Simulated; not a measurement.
# ZnNi: freezing in a mode, part 2 of 2

This session takes ZnNi and sets out to freeze in mode 8 at growing amplitude.

DFT PBE, scalar-relativistic, plane waves, PAW. Earlier steps stand in the parts before.

### Step 8. At x = 0.263 Å

The input, input.yaml:

```yaml
crystal:
  lattice:
    - [2.7134434822, 2.7134434822, 0.0]
    - [2.7134434822, -2.7134434822, 0.0]
    - [-2.7134434822, 0.0, -3.2795750529]
  atoms:
    - { symbol: Zn, position: [0.181594105, 0.75, 0.5] }
    - { symbol: Zn, position: [0.818405895, 0.25, 0.5] }
    - { symbol: Ni, position: [0.0, 0.0, 0.0] }
    - { symbol: Ni, position: [0.5, 0.5, 0.0] }
basis:
  ecutwfc: 420
kpoints:
  mp_grid: { grid: [18, 18, 18] }
hamiltonian:
  xc: pbe
scf:
  occupations: { method: gaussian, width: 0.15 }
output:
  forces: true
  stress: true
  eigenvalues: true
  write_density: true
  write_potential: true
  elf: true
  volumetric_format: npy
```

Command:

```console
$ dft run input.yaml --threads 2 --pin off --max-ram 5120MiB --backend cpu --events-out ev --progress --plain --runs-dir out
```

The log of the run (excerpt; [...] marks lines left out):

```text
Warning: RAYON_NUM_THREADS=2 ignored (pool sized by the plan → 2); use --threads N
[...]
Pseudopotentials: kind: paw
Pseudopotential: Zn, paw, valence charge 12, recommended cutoff 420 eV (normal), Zn.paw
Pseudopotential: Ni, paw, valence charge 18, recommended cutoff 420 eV (normal), Ni.paw
Functional definition: PBE
[...]
Crystal: 4 atoms, lattice volume = 48.294 Å³
Basis set: ecut = 420 eV, 927 PW (Γ), exchange–correlation on 54×54×60 points (8 copies of the dense FFT grid, shifted against one another)
Bands: 36, of which v1, the nominal top of the filled ones, is band 30 counted from 1 (29 counted from 0)
Symmetry: 8 space group operations
Space group: Imma (ITA 74), of the structure as read, at distance tolerance 3.6e-5 Å
k-points: 865 of 5832
[...]
SCF iter   1: F=—  HF=-18317.783251 eV  |F-HF|=—  |Δ(HF+E_count)|=         —  Δρ=2.68e-3  dr2=1.09e-3  ethr=1.77e-3  ⟨swp⟩=5.5  Hψ=117593  notcnv=0
[...]
SCF iter   8: F=-18317.783909 eV  HF=-18317.783909 eV  |F-HF|=2.59e-8  |Δ(HF+E_count)|=   1.90e-8  Δρ=8.00e-6  dr2=2.58e-8  ethr=1.67e-10  ⟨swp⟩=9.1  Hψ=223823  notcnv=0
[...]
SCF converged after 8 iterations
Free energy (F): -18317.783909 eV
[...]
E sigma→0 (E₀):  -18317.776724 eV
Entropy (-TS):   -0.014370 eV (-3.592 meV/atom)
Fermi energy:    14.969666 eV
[...]
--- Forces (eV/Å), atoms counted from 1 ---
  atom   1  Zn     2.06245655     2.06245655     0.00000000
  atom   2  Zn    -2.06245655    -2.06245655     0.00000000
  atom   3  Ni     0.00000000     0.00000000     0.00000000
  atom   4  Ni     0.00000000     0.00000000     0.00000000
[...]
--- Stress (GPa, compression-positive) ---
        7.536679       0.042847       0.000000
        0.042847       7.536679       0.000000
        0.000000       0.000000       7.263526
  P = ⅓ Tr σ = 7.4456 GPa (74.456 kbar)
--- Band table (eV; the first three rows and the last of 865) ---
[...]
```

Wall time 2 min (2 threads of Arm Neoverse N1, shared host); peak memory 1.2 GiB.

The maps below are laid out on this run's own conventional cell (a, b, c = 3.837, 6.559, 3.837 Å).

Density in a lattice plane of the grid's cell (edges 6.56 and 3.84 Å, at 0.000 of the third edge), which holds Zn and Ni.

Ten even steps from '0' (0.14 e/Å³) to '9' (60.81 e/Å³):
```
420000000002420000000002
000000000000000000000000
000000000000000000000000
000000100000000000000000
000002520000000000000000
000001310000000001310000
000000000000000002520000
000000000000000000100000
000000000000000000000000
000000000000000000000000
420000000002420000000002
951000000015951000000015
```
Columns run along the first of these edges and rows up along the second, over one cell in 24 and 12 even steps from the bottom left corner. Atoms in the plane (fractional): Zn at (0.75, 0.43), Zn at (0.25, 0.57), Ni at (0.00, 0.00), Ni at (0.50, 0.00).

ELF in the same plane.

Ten even steps from '0' (0.00) to '9' (0.73):
```
753223332235753222322235
432233333223432223332223
222332223322222232223222
333310001333333322222333
332200000223333221112233
332210001223332210001223
333221112233332200000223
333322222333333310001333
222232223222222332223322
432223332223432233333223
753222322235753223332235
974223332247974223332247
```
Columns run along the first of these edges and rows up along the second, over one cell in 24 and 12 even steps from the bottom left corner. Atoms in the plane (fractional): Zn at (0.75, 0.43), Zn at (0.25, 0.57), Ni at (0.00, 0.00), Ni at (0.50, 0.00).

Both are smooth fields of the valence electrons: close to the nuclei they are not physical.

### Step 9. At x = 0.188 Å

Edit input.yaml of step 8 so:

```diff
@@ -6,4 +6,4 @@
   atoms:
-    - { symbol: Zn, position: [0.181594105, 0.75, 0.5] }
-    - { symbol: Zn, position: [0.818405895, 0.25, 0.5] }
+    - { symbol: Zn, position: [0.2011386464, 0.75, 0.5] }
+    - { symbol: Zn, position: [0.7988613536, 0.25, 0.5] }
     - { symbol: Ni, position: [0.0, 0.0, 0.0] }
@@ -22,5 +22 @@
   eigenvalues: true
-  write_density: true
-  write_potential: true
-  elf: true
-  volumetric_format: npy
```

Command:

```console
$ dft run input.yaml --threads 2 --pin off --max-ram 5120MiB --backend cpu --events-out ev --progress --plain --runs-dir out
```

The log of the run (excerpt; [...] marks lines left out):

```text
Warning: RAYON_NUM_THREADS=2 ignored (pool sized by the plan → 2); use --threads N
[...]
[... 4 set-up lines as earlier in the session ...]
[...]
Crystal: 4 atoms, lattice volume = 48.294 Å³
Basis set: ecut = 420 eV, 927 PW (Γ), exchange–correlation on 54×54×60 points (8 copies of the dense FFT grid, shifted against one another)
Bands: 36, of which v1, the nominal top of the filled ones, is band 30 counted from 1 (29 counted from 0)
[... 2 set-up lines as earlier in the session ...]
k-points: 865 of 5832
[...]
SCF iter   1: F=—  HF=-18318.150175 eV  |F-HF|=—  |Δ(HF+E_count)|=         —  Δρ=2.90e-3  dr2=1.69e-3  ethr=1.77e-3  ⟨swp⟩=5.5  Hψ=115785  notcnv=0
[...]
SCF iter   7: F=-18318.150896 eV  HF=-18318.150896 eV  |F-HF|=3.13e-8  |Δ(HF+E_count)|=   7.08e-8  Δρ=7.79e-6  dr2=5.33e-8  ethr=1.67e-10  ⟨swp⟩=7.9  Hψ=141993  notcnv=0
[...]
SCF converged after 7 iterations
Free energy (F): -18318.150896 eV
[...]
E sigma→0 (E₀):  -18318.143834 eV
Entropy (-TS):   -0.014126 eV (-3.531 meV/atom)
Fermi energy:    14.979184 eV
[...]
--- Forces (eV/Å), atoms counted from 1 ---
  atom   1  Zn     1.40903595     1.40903595     0.00000000
  atom   2  Zn    -1.40903595    -1.40903595     0.00000000
  atom   3  Ni     0.00000000     0.00000000     0.00000000
  atom   4  Ni     0.00000000    -0.00000000     0.00000000
[...]
--- Stress (GPa, compression-positive) ---
        3.833457       0.194599       0.000000
        0.194599       3.833457       0.000000
        0.000000       0.000000       3.644470
  P = ⅓ Tr σ = 3.7705 GPa (37.705 kbar)
--- Band table (eV; the first three rows and the last of 865) ---
[...]
```

Wall time 72 s (2 threads of Arm Neoverse N1, shared host); peak memory 1.2 GiB.

### Step 10. At x = 0.113 Å

Edit input.yaml of step 9 so:

```diff
@@ -6,4 +6,4 @@
   atoms:
-    - { symbol: Zn, position: [0.2011386464, 0.75, 0.5] }
-    - { symbol: Zn, position: [0.7988613536, 0.25, 0.5] }
+    - { symbol: Zn, position: [0.2206831878, 0.75, 0.5] }
+    - { symbol: Zn, position: [0.7793168122, 0.25, 0.5] }
     - { symbol: Ni, position: [0.0, 0.0, 0.0] }
```

Command:

```console
$ dft run input.yaml --threads 2 --pin off --max-ram 5120MiB --backend cpu --events-out ev --progress --plain --runs-dir out
```

The log of the run (excerpt; [...] marks lines left out):

```text
[...]
SCF converged after 7 iterations
Free energy (F): -18318.386102 eV
[...]
E sigma→0 (E₀):  -18318.379110 eV
Entropy (-TS):   -0.013983 eV (-3.496 meV/atom)
Fermi energy:    14.986116 eV
[...]
--- Forces (eV/Å), atoms counted from 1 ---
  atom   1  Zn     0.81740811     0.81740811     0.00000000
  atom   2  Zn    -0.81740811    -0.81740811     0.00000000
  atom   3  Ni     0.00000000     0.00000000     0.00000000
  atom   4  Ni     0.00000000    -0.00000000     0.00000000
[...]
--- Stress (GPa, compression-positive) ---
        1.372556       0.116080       0.000000
        0.116080       1.372556       0.000000
        0.000000       0.000000       1.335596
  P = ⅓ Tr σ = 1.3602 GPa (13.602 kbar)
--- Band table (eV; the first three rows and the last of 865) ---
[...]
```

Wall time 71 s (2 threads of Arm Neoverse N1, shared host); peak memory 1.2 GiB.

### Step 11. Variant: accuracy low

Edit input.yaml of step 10 so:

```diff
@@ -20,3 +20,4 @@
   forces: true
+  eigenvalues: true
   stress: true
-  eigenvalues: true
+accuracy: low
```

Command:

```console
$ dft run input.yaml --threads 2 --pin off --max-ram 5120MiB --backend cpu --events-out ev --progress --plain --runs-dir out
```

The log of the run (excerpt; [...] marks lines left out):

```text
Warning: RAYON_NUM_THREADS=2 ignored (pool sized by the plan → 2); use --threads N
[...]
[... 4 set-up lines as earlier in the session ...]
[...]
Crystal: 4 atoms, lattice volume = 48.294 Å³
Basis set: ecut = 420 eV, 927 PW (Γ), exchange–correlation on 54×54×60 points (8 copies of the dense FFT grid, shifted against one another)
Bands: 36, of which v1, the nominal top of the filled ones, is band 30 counted from 1 (29 counted from 0)
[... 2 set-up lines as earlier in the session ...]
k-points: 865 of 5832
[...]
SCF iter   1: F=—  HF=-18318.385386 eV  |F-HF|=—  |Δ(HF+E_count)|=         —  Δρ=3.20e-3  dr2=2.46e-3  ethr=1.77e-3  ⟨swp⟩=5.4  Hψ=114076  notcnv=0
[...]
SCF iter   7: F=-18318.386102 eV  HF=-18318.386102 eV  |F-HF|=2.85e-8  |Δ(HF+E_count)|=   5.74e-8  Δρ=8.20e-6  dr2=5.19e-8  ethr=1.67e-10  ⟨swp⟩=7.5  Hψ=138525  notcnv=0
[...]
SCF converged after 7 iterations
Free energy (F): -18318.386102 eV
[...]
E sigma→0 (E₀):  -18318.379110 eV
Entropy (-TS):   -0.013983 eV (-3.496 meV/atom)
Fermi energy:    14.986116 eV
[...]
--- Forces (eV/Å), atoms counted from 1 ---
  atom   1  Zn     0.81740811     0.81740811     0.00000000
  atom   2  Zn    -0.81740811    -0.81740811     0.00000000
  atom   3  Ni     0.00000000     0.00000000     0.00000000
  atom   4  Ni     0.00000000    -0.00000000     0.00000000
[...]
--- Stress (GPa, compression-positive) ---
        1.372556       0.116080       0.000000
        0.116080       1.372556       0.000000
        0.000000       0.000000       1.335596
  P = ⅓ Tr σ = 1.3602 GPa (13.602 kbar)
--- Band table (eV; the first three rows and the last of 865) ---
[...]
```

Run time: 67 s. Hardware: 2 threads of Arm Neoverse N1, shared host; peak memory 1.2 GiB.

```
    run     ending  energy change  pressure (GPa)  gap (eV)  force (eV/Å)  cycles  time
step 10  converged              0             1.4      0.00          1.16       7  71 s
variant  converged   0.0 meV/atom             1.4      0.00          1.16       7  67 s
```

The changed keys (accuracy) make no visible difference here (energy 0.0 meV/atom).

### Step 12. All points together

Collected from the runs (energy zero: the undisturbed cell):

```
 x (Å)  ΔE (meV/cell)  force along the mode (eV/Å)  pressure (GPa)
-0.300          968.3                        6.834             9.8
-0.150          230.7                        3.130             2.4
 0.000            0.0                        0.000             0.0
 0.075           56.9                       -1.524             0.6
 0.113          128.7                       -2.312             1.4
 0.188          363.9                       -3.985             3.8
 0.225          530.1                       -4.885             5.4
 0.263          730.9                       -5.834             7.4
```

Not run, since symmetry makes them alike: 0.300 repeats -0.300, -0.225 repeats 0.225, 0.150 repeats -0.150, -0.075 repeats 0.075. Energy, pressure and gap are the same there.

### Step 13. Results

This closing draws on all 2 parts.

```
                                          quantity         value
                   harmonic wavenumber of the mode      205 cm⁻¹
the same from the force at an amplitude of 0.075 Å      206 cm⁻¹
  step 11, run with accuracy low (against step 10)  0.0 meV/atom
```

What this shows: The force at the smallest amplitude gives 206 cm⁻¹ against 205 cm⁻¹ from the phonon run, so the curve is close to a parabola there. No sampled point lies below the undisturbed cell. Spin polarisation is off in the runs that give these values; a magnetic solution could lie lower.
